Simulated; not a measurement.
**TiO: convergence and cost**

The task, for TiO: make a base run at the listed cell, then sweep the plane-wave cutoff.

Method: DFT r2SCAN, scalar-relativistic, plane waves, PAW.

1 further run of the same task is left out (it didn't finish).

### 1 The starting structure

The structure is hexagonal, space group P-62m (No. 189). The conventional cell has a = 4.989 Å, b = 4.989 Å, c = 2.873 Å, α = 90.00°, β = 90.00°, γ = 120.00°. Ti (site symmetry -6) has 6 O at 2.10 Å as nearest neighbours. Ti (site symmetry -62m) has 3 O at 1.97 Å as nearest neighbours. Around O (site symmetry m2m) lie 5 Ti at 1.97 to 2.10 Å.

Coordinates:

```xyz
6
Lattice="4.9891 0.0000 0.0000 -2.4945 4.3207 0.0000 0.0000 0.0000 2.8733" Properties=species:S:1:pos:R:3 pbc="T T T"
Ti    2.4945    1.4402    1.4367
Ti    0.0000    2.8805    1.4367
Ti    0.0000    0.0000    0.0000
O     1.5106    2.6164    0.0000
O     1.9679    0.0000    0.0000
O    -0.9839    1.7043    0.0000
```

Source of the structure: the Materials Project (structure only). It is taken as it stands there.

### 2 Probe: one point at the start

input.yaml

```yaml
crystal:
  lattice:
    - [4.989087772, 0.0, 0.0]
    - [-2.494543886, 4.3206767523, 0.0]
    - [0.0, 0.0, 2.87331344]
  atoms:
    - { symbol: Ti, position: [0.66666667, 0.33333333, 0.5], spin: 1.0 }
    - { symbol: Ti, position: [0.33333333, 0.66666667, 0.5], spin: 1.0 }
    - { symbol: Ti, position: [0.0, 0.0, 0.0], spin: 1.0 }
    - { symbol: O, position: [0.60555924, 0.60555924, 0.0] }
    - { symbol: O, position: [0.39444076, 0.0, 0.0] }
    - { symbol: O, position: [0.0, 0.39444076, 0.0] }
basis:
  ecutwfc: 500
kpoints:
  mp_grid: { grid: [6, 6, 6] }
hamiltonian:
  xc: r2scan
scf:
  occupations: { method: gaussian, width: 0.1 }
output:
  forces: true
  stress: true
  eigenvalues: true
  populations: true
magnetization:
  spin_polarized: true
```

Run with:

```console
> dft run input.yaml --threads 1 --pin off --max-ram 2560MiB --backend cpu --events-out ev --progress --plain --runs-dir out
```

What it wrote, shortened:

```text
[...]
WARN: the starting moments were not kept: the SCF closed with an absolute magnetisation of 2.0e-5 μB, where they sum to 3 μB in size (3 sites). That is at most 0.1 of that sum. Measured as dr2_m measures the in/out step, that magnetisation stands 6.0e-11 eV from none, at or under the [...]
this state was not tested for a lower state beside it, because the mixer in use, unlike msr1, does not test its closes by its own steps (another_mixer; see scf.mixing.algorithm and scf.lower_state_search)
SCF converged after 19 iterations
Magnetization: 0.0000 μB (27.0000 up, 27.0000 down)
Absolute magnetization: 0.0000 μB (∫|ρ↑−ρ↓|, with the PAW one-centre terms)
Spin contamination: 0.0000 ħ² per cell (⟨S²⟩ above its minimum at these occupations)
[...]
  atom   1  Ti    -0.00000000     0.00000000     0.00000000
  atom   2  Ti    -0.00000000    -0.00000000     0.00000000
  atom   3  Ti    -0.00000000     0.00000000     0.00000000
  atom   4  O      0.01309129     0.02267478     0.00000000
  atom   5  O     -0.02618258     0.00000000     0.00000000
  atom   6  O      0.01309129    -0.02267478     0.00000000
[...]
--- Stress (GPa, compression-positive) ---
       -1.649892      -0.000000       0.000000
       -0.000000      -1.649892       0.000000
        0.000000       0.000000      -1.209048
  P = ⅓ Tr σ = -1.5029 GPa (-15.029 kbar)
--- Band table (eV; the first three rows and the last of 56) ---
[...]
--- Löwdin populations: 6 sites ---
  site symbol       q [e]    m [muB]
     0     Ti     11.1468    -0.0000
     1     Ti     11.1468    -0.0000
     2     Ti     11.3270     0.0000
     3      O      6.6895    -0.0000
     4      O      6.6895    -0.0000
     5      O      6.6895    -0.0000
  spilling = 0.005757 (of n_electrons = 54.000000)
```

Wall time 85 s (1 thread of Intel Xeon at 2.50GHz (Skylake/Cascade Lake), shared host); peak memory 0.57 GiB.

Site by site:

| atom | Löwdin electrons |
| --- | --- |
| Ti1 | 11.15 |
| Ti2 | 11.15 |
| Ti3 | 11.33 |
| O4 | 6.69 |
| O5 | 6.69 |
| O6 | 6.69 |

The Löwdin counts miss 0.31 of the 54 electrons, which the atomic orbitals do not span, so they are no charges.

From the probe: pressure -1.5 GPa, largest force 0.03 eV/Å, gap on this mesh none (metal). By this gap the next run takes a mesh of 12×12×12.

### 3 The base run, for reference

input.yaml

```yaml
crystal:
  lattice:
    - [4.989087772, 0.0, 0.0]
    - [-2.494543886, 4.3206767523, 0.0]
    - [0.0, 0.0, 2.87331344]
  atoms:
    - { symbol: Ti, position: [0.66666667, 0.33333333, 0.5] }
    - { symbol: Ti, position: [0.33333333, 0.66666667, 0.5] }
    - { symbol: Ti, position: [0.0, 0.0, 0.0] }
    - { symbol: O, position: [0.60555924, 0.60555924, 0.0] }
    - { symbol: O, position: [0.39444076, 0.0, 0.0] }
    - { symbol: O, position: [0.0, 0.39444076, 0.0] }
basis:
  ecutwfc: 500
kpoints:
  mp_grid: { grid: [12, 12, 12] }
hamiltonian:
  xc: r2scan
scf:
  occupations: { method: gaussian, width: 0.1 }
output:
  forces: true
  stress: true
  eigenvalues: true
  populations: true
  write_density: true
  write_potential: true
  elf: true
  volumetric_format: npy
```

Run with:

```console
> dft run input.yaml --threads 1 --pin off --max-ram 2560MiB --backend cpu --events-out ev --progress --plain --runs-dir out
```

What it wrote, shortened:

```text
Warning: RAYON_NUM_THREADS=1 ignored (pool sized by the plan → 1); use --threads N
[...]
Pseudopotentials: kind: paw
Pseudopotential: Ti, paw, valence charge 12, recommended cutoff 500 eV (meta_gga), Ti.paw
Pseudopotential: O, paw, valence charge 6, recommended cutoff 500 eV (meta_gga), O.paw
Functional definition: r2SCAN
[...]
Crystal: 6 atoms, lattice volume = 61.938 Å³
[...]
--- Stress (GPa, compression-positive) ---
       -1.451833      -0.000000       0.000000
       -0.000000      -1.451833       0.000000
        0.000000       0.000000      -1.631589
  P = ⅓ Tr σ = -1.5118 GPa (-15.118 kbar)
--- Band table (eV; the first three rows and the last of 133) ---
[...]
--- Löwdin populations: 6 sites ---
  site symbol       q [e]
     0     Ti     11.1466
     1     Ti     11.1466
     2     Ti     11.3280
     3      O      6.6894
     4      O      6.6894
     5      O      6.6894
  spilling = 0.005755 (of n_electrons = 54.000000)
```

Wall time 2.1 min (1 thread of Intel Xeon at 2.50GHz (Skylake/Cascade Lake), shared host); peak memory 0.69 GiB.

By site:

| atom | Löwdin electrons |
| --- | --- |
| Ti1 | 11.15 |
| Ti2 | 11.15 |
| Ti3 | 11.33 |
| O4 | 6.69 |
| O5 | 6.69 |
| O6 | 6.69 |

The Löwdin counts miss 0.31 of the 54 electrons, which the atomic orbitals do not span, so they are no charges.

Density in a lattice plane of the grid's cell (edges 4.99 and 4.99 Å, at 0.000 of the third edge), which holds Ti and O.

Ten even steps from ' ' (0.09 e/Å³) to '@' (10.14 e/Å³):
```
%%##--..    ..--++**++--..              ..==##@@
++--..      ..::----::..                ..--++**
..            ......                    ..::::::
                                                
                              ........          
                          ..::--==--..          
                        ..--++**++--..          
                      ..::++####++::..          
  ......              ..--++**++--..            
::----::..            ..::----::..            ..
++**==::                ......              ..==
##**==..                                  ..--**
**==::                                    ::==**
--::                                    ..::--==
..                                        ......
                                                
..::::::..          ......                      
++**++--..      ..::----::..                ..--
%%@@##==..    ..--++**++--..              ..--##
@@@@**--    ..--++####++::..              --**@@
```
Columns run along the first of these edges and rows up along the second, over one cell in 24 and 20 even steps from the bottom left corner. Atoms in the plane (fractional): Ti at (0.00, 0.00), O at (0.61, 0.61), O at (0.39, 0.00), O at (1.00, 0.39).

ELF in the same plane.

Ten even steps from '0' (0.00) to '9' (0.82):
```
257426997579973100026852
774138999999731000025776
631158999986211233223577
100146787641124787532222
000112333211368999963100
000001111124799999984100
122222111147996579984100
467764211369973379962002
899986311489976799731147
999997311489999997311589
668996201479999863115898
248985101356775321148995
589962000122221111269985
998520000000111111379998
863100000112333211368999
212221002467876311257875
467752136899997410123322
667862269999998410011146
225752599757997410001575
016733897337996200014861
```
Columns run along the first of these edges and rows up along the second, over one cell in 24 and 20 even steps from the bottom left corner. Atoms in the plane (fractional): Ti at (0.00, 0.00), O at (0.61, 0.61), O at (0.39, 0.00), O at (1.00, 0.39).

Both are smooth fields of the valence electrons: close to the nuclei they are not physical.

Maxima of ELF outside the ion cores: 0.84 in the shell around O, 0.6 Å from O; 0.82 between the atoms, 1.8 Å from Ti.

Result: -1537.9889 eV/atom at zero smearing, pressure -1.51 GPa, largest force 0.034 eV/Å and no gap on the mesh.

### 4 Plane-wave cutoff: 150 eV

input.yaml

```yaml
crystal:
  lattice:
    - [4.989087772, 0.0, 0.0]
    - [-2.494543886, 4.3206767523, 0.0]
    - [0.0, 0.0, 2.87331344]
  atoms:
    - { symbol: Ti, position: [0.6666666667, 0.3333333333, 0.5] }
    - { symbol: Ti, position: [0.3333333333, 0.6666666667, 0.5] }
    - { symbol: Ti, position: [0.0, 0.0, 0.0] }
    - { symbol: O, position: [0.60555924, 0.60555924, 0.0] }
    - { symbol: O, position: [0.39444076, 0.0, 0.0] }
    - { symbol: O, position: [0.0, 0.39444076, 0.0] }
basis:
  ecutwfc: 150
kpoints:
  mp_grid: { grid: [12, 12, 12] }
hamiltonian:
  xc: r2scan
scf:
  occupations: { method: gaussian, width: 0.1 }
output:
  forces: true
  stress: true
  eigenvalues: true
```

Run with:

```console
> dft run input.yaml --threads 1 --pin off --max-ram 2560MiB --backend cpu --events-out ev --progress --plain --runs-dir out
```

What it wrote, shortened:

```text
Warning: basis.ecutwfc = 150 eV is below the records' recommended 500 eV, and the density's cutoff is lower with it unless basis.ecutrho_ratio is high enough to keep the records' density cutoff: compare with a run at a higher cutoff
Warning: RAYON_NUM_THREADS=1 ignored (pool sized by the plan → 1); use --threads N
[...]
[... 4 set-up lines as earlier in the session ...]
[...]
--- Forces (eV/Å), atoms counted from 1 ---
  atom   1  Ti    -0.00000000     0.00000000     0.00000000
  atom   2  Ti    -0.00000000    -0.00000000     0.00000000
  atom   3  Ti     0.00000000    -0.00000000     0.00000000
  atom   4  O     -0.95576817    -1.65543904     0.00000000
  atom   5  O      1.91153635     0.00000000     0.00000000
  atom   6  O     -0.95576817     1.65543904     0.00000000
[...]
--- Stress (GPa, compression-positive) ---
       71.029425       0.000000       0.000000
        0.000000      71.029425       0.000000
        0.000000       0.000000      74.672132
  P = ⅓ Tr σ = 72.2437 GPa (722.437 kbar)
--- Band table (eV; the first three rows and the last of 133) ---
[...]
```

It took 28 s on 1 thread of Intel Xeon at 2.50GHz (Skylake/Cascade Lake), shared host; peak memory 0.41 GiB.

Read-out: -1516.8587 eV/atom at zero smearing, pressure 72.24 GPa, largest force 1.912 eV/Å and no gap on the mesh. The log warns that the cutoff lies under the recommended one.

### 5 Plane-wave cutoff: 200 eV

input.yaml: that of step 4 with these lines changed.

```diff
@@ -13,3 +13,3 @@
 basis:
-  ecutwfc: 150
+  ecutwfc: 200
 kpoints:
```

Run with:

```console
> dft run input.yaml --threads 1 --pin off --max-ram 2560MiB --backend cpu --events-out ev --progress --plain --runs-dir out
```

What it wrote, shortened:

```text
Warning: basis.ecutwfc = 200 eV is below the records' recommended 500 eV, and the density's cutoff is lower with it unless basis.ecutrho_ratio is high enough to keep the records' density cutoff: compare with a run at a higher cutoff
Warning: RAYON_NUM_THREADS=1 ignored (pool sized by the plan → 1); use --threads N
[...]
[... 4 set-up lines as earlier in the session ...]
[...]
--- Forces (eV/Å), atoms counted from 1 ---
  atom   1  Ti     0.00000000     0.00000000     0.00000000
  atom   2  Ti    -0.00000000     0.00000000     0.00000000
  atom   3  Ti    -0.00000000    -0.00000000     0.00000000
  atom   4  O     -0.39144166    -0.67799685     0.00000000
  atom   5  O      0.78288333     0.00000000     0.00000000
  atom   6  O     -0.39144166     0.67799685     0.00000000
[...]
--- Stress (GPa, compression-positive) ---
       -6.752447      -0.000000       0.000000
       -0.000000      -6.752447       0.000000
        0.000000       0.000000     -18.534154
  P = ⅓ Tr σ = -10.6797 GPa (-106.797 kbar)
--- Band table (eV; the first three rows and the last of 133) ---
[...]
```

Run time: 32 s. Hardware: 1 thread of Intel Xeon at 2.50GHz (Skylake/Cascade Lake), shared host; peak memory 0.44 GiB.

Result: -1532.5963 eV/atom at zero smearing, pressure -10.68 GPa, largest force 0.783 eV/Å and no gap on the mesh. The log warns that the cutoff lies under the recommended one.

### 6 Plane-wave cutoff: 250 eV

input.yaml: that of step 5 with these lines changed.

```diff
@@ -13,3 +13,3 @@
 basis:
-  ecutwfc: 200
+  ecutwfc: 250
 kpoints:
```

Run with:

```console
> dft run input.yaml --threads 1 --pin off --max-ram 2560MiB --backend cpu --events-out ev --progress --plain --runs-dir out
```

What it wrote, shortened:

```text
Warning: basis.ecutwfc = 250 eV is below the records' recommended 500 eV, and the density's cutoff is lower with it unless basis.ecutrho_ratio is high enough to keep the records' density cutoff: compare with a run at a higher cutoff
Warning: RAYON_NUM_THREADS=1 ignored (pool sized by the plan → 1); use --threads N
[...]
[... 4 set-up lines as earlier in the session ...]
[...]
--- Forces (eV/Å), atoms counted from 1 ---
  atom   1  Ti    -0.00000000     0.00000000     0.00000000
  atom   2  Ti     0.00000000     0.00000000     0.00000000
  atom   3  Ti    -0.00000000     0.00000000     0.00000000
  atom   4  O      0.20515971     0.35534704     0.00000000
  atom   5  O     -0.41031941     0.00000000     0.00000000
  atom   6  O      0.20515971    -0.35534704     0.00000000
[...]
--- Stress (GPa, compression-positive) ---
       -9.461270      -0.000000       0.000000
        0.000000      -9.461270       0.000000
        0.000000       0.000000     -10.013157
  P = ⅓ Tr σ = -9.6452 GPa (-96.452 kbar)
--- Band table (eV; the first three rows and the last of 133) ---
[...]
```

Run time: 44 s. Hardware: 1 thread of Intel Xeon at 2.50GHz (Skylake/Cascade Lake), shared host; peak memory 0.47 GiB.

Read-out: -1536.6172 eV/atom at zero smearing, pressure -9.65 GPa, largest force 0.410 eV/Å and no gap on the mesh. The log warns that the cutoff lies under the recommended one.

### 7 Plane-wave cutoff set to 300 eV

input.yaml: that of step 6 with these lines changed.

```diff
@@ -13,3 +13,3 @@
 basis:
-  ecutwfc: 250
+  ecutwfc: 300
 kpoints:
```

Run with:

```console
> dft run input.yaml --threads 1 --pin off --max-ram 2560MiB --backend cpu --events-out ev --progress --plain --runs-dir out
```

What it wrote, shortened:

```text
Warning: basis.ecutwfc = 300 eV is below the records' recommended 500 eV, and the density's cutoff is lower with it unless basis.ecutrho_ratio is high enough to keep the records' density cutoff: compare with a run at a higher cutoff
Warning: RAYON_NUM_THREADS=1 ignored (pool sized by the plan → 1); use --threads N
[...]
[... 4 set-up lines as earlier in the session ...]
[...]
--- Forces (eV/Å), atoms counted from 1 ---
  atom   1  Ti     0.00000000     0.00000000     0.00000000
  atom   2  Ti    -0.00000000    -0.00000000     0.00000000
  atom   3  Ti    -0.00000000     0.00000000     0.00000000
  atom   4  O      0.05062451     0.08768422     0.00000000
  atom   5  O     -0.10124902     0.00000000     0.00000000
  atom   6  O      0.05062451    -0.08768422     0.00000000
[...]
--- Stress (GPa, compression-positive) ---
       -1.075880      -0.000000       0.000000
       -0.000000      -1.075880       0.000000
        0.000000       0.000000      -0.377955
  P = ⅓ Tr σ = -0.8432 GPa (-8.432 kbar)
--- Band table (eV; the first three rows and the last of 133) ---
[...]
```

It took 62 s on 1 thread of Intel Xeon at 2.50GHz (Skylake/Cascade Lake), shared host; peak memory 0.53 GiB.

This run gives -1537.7103 eV/atom at zero smearing, pressure -0.84 GPa, largest force 0.101 eV/Å and no gap on the mesh. The log warns that the cutoff lies under the recommended one.

### 8 Plane-wave cutoff: 350 eV

input.yaml: that of step 7 with these lines changed.

```diff
@@ -13,3 +13,3 @@
 basis:
-  ecutwfc: 300
+  ecutwfc: 350
 kpoints:
```

Run with:

```console
> dft run input.yaml --threads 1 --pin off --max-ram 2560MiB --backend cpu --events-out ev --progress --plain --runs-dir out
```

What it wrote, shortened:

```text
Warning: basis.ecutwfc = 350 eV is below the records' recommended 500 eV, and the density's cutoff is lower with it unless basis.ecutrho_ratio is high enough to keep the records' density cutoff: compare with a run at a higher cutoff
Warning: RAYON_NUM_THREADS=1 ignored (pool sized by the plan → 1); use --threads N
[...]
[... 4 set-up lines as earlier in the session ...]
[...]
--- Forces (eV/Å), atoms counted from 1 ---
  atom   1  Ti     0.00000000     0.00000000     0.00000000
  atom   2  Ti    -0.00000000    -0.00000000     0.00000000
  atom   3  Ti    -0.00000000    -0.00000000     0.00000000
  atom   4  O      0.01583730     0.02743100     0.00000000
  atom   5  O     -0.03167459     0.00000000     0.00000000
  atom   6  O      0.01583730    -0.02743100     0.00000000
[...]
--- Stress (GPa, compression-positive) ---
       -1.364333      -0.000000       0.000000
       -0.000000      -1.364333       0.000000
        0.000000       0.000000      -1.323818
  P = ⅓ Tr σ = -1.3508 GPa (-13.508 kbar)
--- Band table (eV; the first three rows and the last of 133) ---
[...]
```

Run time: 66 s. Hardware: 1 thread of Intel Xeon at 2.50GHz (Skylake/Cascade Lake), shared host; peak memory 0.56 GiB.

This run gives -1537.9457 eV/atom at zero smearing, pressure -1.35 GPa, largest force 0.032 eV/Å and no gap on the mesh. The log warns that the cutoff lies under the recommended one.

### 9 Plane-wave cutoff: 380 eV

input.yaml: that of step 8 with these lines changed.

```diff
@@ -13,3 +13,3 @@
 basis:
-  ecutwfc: 350
+  ecutwfc: 380
 kpoints:
```

Run with:

```console
> dft run input.yaml --threads 1 --pin off --max-ram 2560MiB --backend cpu --events-out ev --progress --plain --runs-dir out
```

What it wrote, shortened:

```text
Warning: basis.ecutwfc = 380 eV is below the records' recommended 500 eV, and the density's cutoff is lower with it unless basis.ecutrho_ratio is high enough to keep the records' density cutoff: compare with a run at a higher cutoff
Warning: RAYON_NUM_THREADS=1 ignored (pool sized by the plan → 1); use --threads N
[...]
[... 4 set-up lines as earlier in the session ...]
[...]
--- Forces (eV/Å), atoms counted from 1 ---
  atom   1  Ti    -0.00000000     0.00000000     0.00000000
  atom   2  Ti    -0.00000000    -0.00000000     0.00000000
  atom   3  Ti    -0.00000000    -0.00000000     0.00000000
  atom   4  O      0.01712221     0.02965654     0.00000000
  atom   5  O     -0.03424442     0.00000000     0.00000000
  atom   6  O      0.01712221    -0.02965654     0.00000000
[...]
--- Stress (GPa, compression-positive) ---
       -1.400790      -0.000000       0.000000
       -0.000000      -1.400790       0.000000
        0.000000       0.000000      -1.536489
  P = ⅓ Tr σ = -1.4460 GPa (-14.460 kbar)
--- Band table (eV; the first three rows and the last of 133) ---
[...]
```

Run time: 67 s. Hardware: 1 thread of Intel Xeon at 2.50GHz (Skylake/Cascade Lake), shared host; peak memory 0.53 GiB.

Read-out: -1537.9757 eV/atom at zero smearing, pressure -1.45 GPa, largest force 0.034 eV/Å and no gap on the mesh. The log warns that the cutoff lies under the recommended one.

### 10 Plane-wave cutoff: 460 eV

input.yaml: that of step 9 with these lines changed.

```diff
@@ -13,3 +13,3 @@
 basis:
-  ecutwfc: 380
+  ecutwfc: 460
 kpoints:
```

Run with:

```console
> dft run input.yaml --threads 1 --pin off --max-ram 2560MiB --backend cpu --events-out ev --progress --plain --runs-dir out
```

What it wrote, shortened:

```text
Warning: basis.ecutwfc = 460 eV is below the records' recommended 500 eV, and the density's cutoff is lower with it unless basis.ecutrho_ratio is high enough to keep the records' density cutoff: compare with a run at a higher cutoff
Warning: RAYON_NUM_THREADS=1 ignored (pool sized by the plan → 1); use --threads N
[...]
[... 4 set-up lines as earlier in the session ...]
[...]
--- Forces (eV/Å), atoms counted from 1 ---
  atom   1  Ti     0.00000000     0.00000000     0.00000000
  atom   2  Ti     0.00000000    -0.00000000     0.00000000
  atom   3  Ti    -0.00000000    -0.00000000     0.00000000
  atom   4  O      0.01669658     0.02891932     0.00000000
  atom   5  O     -0.03339316     0.00000000     0.00000000
  atom   6  O      0.01669658    -0.02891932     0.00000000
[...]
--- Stress (GPa, compression-positive) ---
       -1.450358      -0.000000       0.000000
       -0.000000      -1.450358       0.000000
        0.000000       0.000000      -1.635517
  P = ⅓ Tr σ = -1.5121 GPa (-15.121 kbar)
--- Band table (eV; the first three rows and the last of 133) ---
[...]
```

Run time: 82 s. Hardware: 1 thread of Intel Xeon at 2.50GHz (Skylake/Cascade Lake), shared host; peak memory 0.6 GiB.

Read-out: -1537.9879 eV/atom at zero smearing, pressure -1.51 GPa, largest force 0.033 eV/Å and no gap on the mesh. The log warns that the cutoff lies under the recommended one.

(Continued in part 2 of 2.)
